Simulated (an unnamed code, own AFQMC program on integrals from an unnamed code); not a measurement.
**F+ (triplet): quantum Monte Carlo beside coupled cluster, aug-cc-pVTZ**

How near does AFQMC come to the top of the ladder for F+ (triplet)?

The runs use the unnamed code, Gaussian basis, and an in-house AFQMC program on its integrals; all values are calculated; aug-cc-pVTZ, frozen cores.

To be run: Full CI; PBE (unrestricted); r2SCAN (unrestricted); PBE0 (unrestricted); B3LYP (unrestricted); wB97M-V (unrestricted); B2PLYP (unrestricted); CCSD(T) on UHF; Full CI; CCSDT(Q) on UHF; CCSD(T) on UHF; CCSD(T) on UHF; Phaseless AFQMC, CISD trial on UHF.

3 further runs of the same task are left out: 3 that didn't finish. Runs told in other sessions of the task aren't counted.

## 1. The atom

A free atom, in its lowest state of this spin that the program finds.

1 atom, charge 1, spin multiplicity 3.

## 2. Full CI

in.yaml

```yaml
crystal:
  periodic: [false, false, false]
  atoms:
    - {symbol: F, position_ang: [0.000000, 0.000000, 0.000000]}
basis:
  gaussian: {orbitals: aug-cc-pVTZ}
total_charge: 1
magnetization: {spin_polarized: false, initial_magnetization: 2}
correlation: {method: fci, electrons: outside_noble_gas}
```

Launch:

```
dft run in.yaml --threads 1 --pin off --events-out ev --progress --plain --max-ram 24576MiB --backend cuda --devices 0, --max-vram 18GiB
```

Standard output:

```text
Functional definition: HF
  name "HF"
  cite "Fock, Z. Phys. 61, 126 (1930) doi:10.1007/BF01340294"
  parent pbe
  exchange = exact_x
  correlation = 0
448 factors; integrals over basis functions are off by at most 3.1e-8 eV
mean field evaluation 1: about -2688.9863 eV, gradient 1.0e1 eV
mean field evaluation 2: about -2688.9848 eV, gradient 1.0e1 eV
mean field evaluation 4: about -2689.1428 eV, gradient 2.4e-1 eV
mean field evaluation 8: about -2689.1430 eV, gradient 2.2e-7 eV
mean field evaluation 16: about -2689.1428 eV, gradient 1.5e-1 eV
mean field -2689.14304814 eV, -98.8241842524 hartree, gradient 2.0e-7 eV, S^2 2.000000; 3 other end points of the search recorded, 0 dependent functions left out
mean field evaluation 32: about -2689.3243 eV, gradient 5.3e-1 eV
1 core orbitals not correlated: weight in the atoms' cores, before any rotation towards them, 1.000 or more for the frozen orbitals, at most 0.000 for the correlated occupied ones
reference -2689.14304814 eV, -98.8241842524 hartree; 4, 2 occupied and 41, 43 virtual orbitals, 448 factors
state -2693.74795388 eV, -98.9934114170 hartree
Total energy: -2693.74795388 eV, -98.9934114170 hartree
```

Run time: 24 s. Hardware: 1 × NVIDIA H100 80GB HBM3 with 1 thread of AMD EPYC 7R13 (Zen 3), shared host.

From the report: 25,169,892 determinants, symmetry B3g.

## 3. PBE (unrestricted)

in.yaml

```yaml
crystal:
  periodic: [false, false, false]
  atoms:
    - {symbol: F, position_ang: [0.000000, 0.000000, 0.000000]}
basis:
  gaussian: {orbitals: aug-cc-pVTZ}
total_charge: 1
magnetization: {spin_polarized: true, initial_magnetization: 2}
hamiltonian: {xc: {name: PBE}}
output: {orbitals: {seedname: orbitals}}
```

Launch:

```
dft run in.yaml --threads 1 --pin off --events-out ev --progress --plain --max-ram 8192MiB --backend cpu
```

Standard output:

```text
Functional definition: PBE
  name "PBE"
  cite "Perdew, Burke & Ernzerhof, Phys. Rev. Lett. 77, 3865 (1996) doi:10.1103/PhysRevLett.77.3865"
  parent pbe
  parameter kappa = 0.804
  parameter beta = 0.06672455060314922
  exchange = pbe_x(kappa = kappa, mu = beta*pi^2/3)
  correlation = pbe_c(beta = beta)
206 factors; their error is unknown
mean field evaluation 1: about -2692.5462 eV, gradient 2.9e1 eV
mean field evaluation 2: about -2693.2834 eV, gradient 2.2e1 eV
mean field evaluation 4: about -2694.3742 eV, gradient 4.1e-2 eV
mean field evaluation 8: about -2694.3668 eV, gradient 1.9e-4 eV
mean field evaluation 16: about -2694.3668 eV, gradient 2.7e-5 eV
mean field -2694.36675534 eV, -99.0161519515 hartree, gradient 5.9e-6 eV, S^2 2.001910; 1 other end points of the search recorded, 0 dependent functions left out
reference -2694.36676088 eV, -99.0161521551 hartree; 5, 3 occupied and 41, 43 virtual orbitals, 206 factors
Total energy: -2694.36676088 eV, -99.0161521551 hartree
```

Wall time 0.33 s (1 thread of AMD EPYC 7R13 (Zen 3), shared host).

From the report: ⟨S²⟩ of the determinant 2.002 (pure triplet: 2.00).

## 4. r2SCAN (unrestricted)

Changes to in.yaml since step 3:

```diff
@@ -8,3 +8,2 @@
 magnetization: {spin_polarized: true, initial_magnetization: 2}
-hamiltonian: {xc: {name: PBE}}
-output: {orbitals: {seedname: orbitals}}
+hamiltonian: {xc: {name: r2SCAN}}
```

Launched as before.

Standard output:

```text
Functional definition: r2SCAN
  name "r2SCAN"
  cite "Furness, Kaplan, Ning, Perdew & Sun, J. Phys. Chem. Lett. 11, 8208 (2020) doi:10.1021/acs.jpclett.0c02405"
  cite "Furness, Kaplan, Ning, Perdew & Sun, J. Phys. Chem. Lett. 11, 9248 (2020) doi:10.1021/acs.jpclett.0c03077"
  parent r2scan
  parameter k0 = 0.174
  parameter k1 = 0.065
  parameter a1 = 4.9479
  exchange = r2scan_x(k0 = k0, k1 = k1, a1 = a1)
  correlation = r2scan_c
206 factors; their error is unknown
mean field evaluation 1: about -2694.7330 eV, gradient 2.6e1 eV
mean field evaluation 2: about -2695.5692 eV, gradient 1.5e1 eV
mean field evaluation 4: about -2696.0643 eV, gradient 3.9e-2 eV
mean field evaluation 8: about -2696.0595 eV, gradient 3.8e-4 eV
mean field -2696.05946128 eV, -99.0783577475 hartree, gradient 4.6e-5 eV, S^2 2.003392; 0 other end points of the search recorded, 0 dependent functions left out
reference -2696.05946319 eV, -99.0783578174 hartree; 5, 3 occupied and 41, 43 virtual orbitals, 206 factors
Total energy: -2696.05946319 eV, -99.0783578174 hartree
```

Run time: 0.45 s. Hardware: 1 thread of AMD EPYC 7R13 (Zen 3), shared host.

From the report: ⟨S²⟩ of the determinant 2.003 (pure triplet: 2.00).

## 5. PBE0 (unrestricted)

Changes to in.yaml since step 4:

```diff
@@ -8,2 +8,3 @@
 magnetization: {spin_polarized: true, initial_magnetization: 2}
-hamiltonian: {xc: {name: r2SCAN}}
+hamiltonian: {xc: {name: PBE0}}
+output: {orbitals: {seedname: orbitals}}
```

Same command.

Standard output:

```text
Functional definition: PBE0
  name "PBE0"
  cite "Adamo & Barone, J. Chem. Phys. 110, 6158 (1999) doi:10.1063/1.478522"
  cite "Perdew, Burke & Ernzerhof, Phys. Rev. Lett. 77, 3865 (1996) doi:10.1103/PhysRevLett.77.3865"
  parent pbe
  parameter a = 0.25
  parameter kappa = 0.804
  parameter beta = 0.06672455060314922
  exchange = (1 - a)*pbe_x(kappa = kappa, mu = beta*pi^2/3) + a*exact_x
  correlation = pbe_c(beta = beta)
211 factors; their error is unknown
mean field evaluation 1: about -2693.7234 eV, gradient 2.3e1 eV
mean field evaluation 2: about -2694.4371 eV, gradient 1.2e1 eV
mean field evaluation 4: about -2694.7487 eV, gradient 2.2e-2 eV
mean field evaluation 8: about -2694.7491 eV, gradient 3.6e-4 eV
mean field -2694.74910141 eV, -99.0302029104 hartree, gradient 4.5e-5 eV, S^2 2.002417; 0 other end points of the search recorded, 0 dependent functions left out
reference -2694.74910528 eV, -99.0302030525 hartree; 5, 3 occupied and 41, 43 virtual orbitals, 211 factors
Total energy: -2694.74910528 eV, -99.0302030525 hartree
```

Wall time 0.21 s (1 thread of AMD EPYC 7R13 (Zen 3), shared host).

From the report: ⟨S²⟩ of the determinant 2.002 (pure triplet: 2.00).

## 6. B3LYP (unrestricted)

Changes to in.yaml since step 5:

```diff
@@ -8,3 +8,2 @@
 magnetization: {spin_polarized: true, initial_magnetization: 2}
-hamiltonian: {xc: {name: PBE0}}
-output: {orbitals: {seedname: orbitals}}
+hamiltonian: {xc: {name: B3LYP}}
```

The command is unchanged.

Standard output:

```text
Functional definition: B3LYP
  name "B3LYP"
  cite "Stephens, Devlin, Chabalowski & Frisch, J. Phys. Chem. 98, 11623 (1994) doi:10.1021/j100096a001"
  cite "Becke, Phys. Rev. A 38, 3098 (1988) doi:10.1103/PhysRevA.38.3098"
  cite "Lee, Yang & Parr, Phys. Rev. B 37, 785 (1988) doi:10.1103/PhysRevB.37.785"
  cite "Vosko, Wilk & Nusair, Can. J. Phys. 58, 1200 (1980) doi:10.1139/p80-159"
  parameter a0 = 0.2
  parameter ax = 0.72
  parameter ac = 0.81
  exchange = (1 - a0 - ax)*slater_x + ax*b88_x + a0*exact_x
  correlation = (1 - ac)*vwn_rpa_c + ac*lyp_c
206 factors; their error is unknown
mean field evaluation 1: about -2695.7793 eV, gradient 2.5e1 eV
mean field evaluation 2: about -2696.5513 eV, gradient 1.5e1 eV
mean field evaluation 4: about -2697.0356 eV, gradient 2.4e-2 eV
mean field evaluation 8: about -2697.0346 eV, gradient 3.3e-4 eV
mean field -2697.03457756 eV, -99.1141926096 hartree, gradient 4.0e-5 eV, S^2 2.002252; 0 other end points of the search recorded, 0 dependent functions left out
reference -2697.03463855 eV, -99.1141948510 hartree; 5, 3 occupied and 41, 43 virtual orbitals, 206 factors
Total energy: -2697.03463855 eV, -99.1141948510 hartree
```

It took 0.24 s on 1 thread of AMD EPYC 7R13 (Zen 3), shared host.

From the report: ⟨S²⟩ of the determinant 2.002 (pure triplet: 2.00).

## 7. wB97M-V (unrestricted)

Changes to in.yaml since step 6:

```diff
@@ -8,2 +8,3 @@
 magnetization: {spin_polarized: true, initial_magnetization: 2}
-hamiltonian: {xc: {name: B3LYP}}
+hamiltonian: {xc: {name: wB97M-V}}
+output: {orbitals: {seedname: orbitals}}
```

The command is unchanged.

Standard output (excerpt; [...] marks lines left out):

```text
Functional definition: wB97M-V
  name "wB97M-V"
  cite "Mardirossian & Head-Gordon, J. Chem. Phys. 144, 214110 (2016) doi:10.1063/1.4952647"
  cite "Becke, J. Chem. Phys. 107, 8554 (1997) doi:10.1063/1.475007"
  cite "Vydrov & Van Voorhis, J. Chem. Phys. 133, 244103 (2010) doi:10.1063/1.3521275"
  # Of w^i u^j: cxij and so on, Table III.
[...]
  gx(w, u) = 1 - cx + cx01*u + cx10*w
  gss(w, u) = css00 + css04*u^4 + css10*w + css20*w^2 + css43*w^4*u^3
  gos(w, u) = cos00 + cos10*w + (cos20 + cos21*u)*w^2 + (cos60 + cos61*u)*w^6
[...]
      + integral(e_c_pw_mod_opposite_spin*gos(b97_w_opposite, b97_u_opposite)) + vv10(b, c)
206 factors; their error is unknown
40 factors; integrals over basis functions are off by at most 1.3e-4 eV
[...]
mean field -2696.65673946 eV, -99.1003073155 hartree, gradient 1.0e-5 eV, S^2 2.002479; 0 other end points of the search recorded, 0 dependent functions left out
reference -2696.65674562 eV, -99.1003075421 hartree; 5, 3 occupied and 41, 43 virtual orbitals, 206 factors
Total energy: -2696.65674562 eV, -99.1003075421 hartree
```

Wall time 0.54 s (1 thread of AMD EPYC 7R13 (Zen 3), shared host).

From the report: ⟨S²⟩ of the determinant 2.002 (pure triplet: 2.00).

## 8. B2PLYP (unrestricted)

Changes to in.yaml since step 7:

```diff
@@ -8,3 +8,3 @@
 magnetization: {spin_polarized: true, initial_magnetization: 2}
-hamiltonian: {xc: {name: wB97M-V}}
-output: {orbitals: {seedname: orbitals}}
+hamiltonian: {xc: {name: B2PLYP}}
+correlation: {electrons: outside_noble_gas}
```

The command is unchanged.

Standard output (excerpt; [...] marks lines left out):

```text
Functional definition: B2PLYP
  name "B2PLYP"
  cite "Grimme, J. Chem. Phys. 124, 034108 (2006) doi:10.1063/1.2148954"
  cite "Becke, Phys. Rev. A 38, 3098 (1988) doi:10.1103/PhysRevA.38.3098"
  cite "Lee, Yang & Parr, Phys. Rev. B 37, 785 (1988) doi:10.1103/PhysRevB.37.785"
[...]
288 factors; integrals over basis functions are off by at most 1.9e-4 eV
[...]
mean field -2694.73297707 eV, -99.0296103517 hartree, gradient 9.0e-6 eV, S^2 2.003241; 0 other end points of the search recorded, 0 dependent functions left out
1 core orbitals not correlated: weight in the atoms' cores, before any rotation towards them, 1.000 or more for the frozen orbitals, at most 0.000 for the correlated occupied ones
reference -2694.73301340 eV, -99.0296116868 hartree; 4, 2 occupied and 41, 43 virtual orbitals, 288 factors
second order -4.49148482 eV of doubles, -0.00000000 eV of singles
Total energy: -2695.94571430 eV, -99.0741776229 hartree
```

Run time: 0.33 s. Hardware: 1 thread of AMD EPYC 7R13 (Zen 3), shared host.

From the report: ⟨S²⟩ of the determinant 2.003 (pure triplet: 2.00).

(Continued in part 2 of 2.)
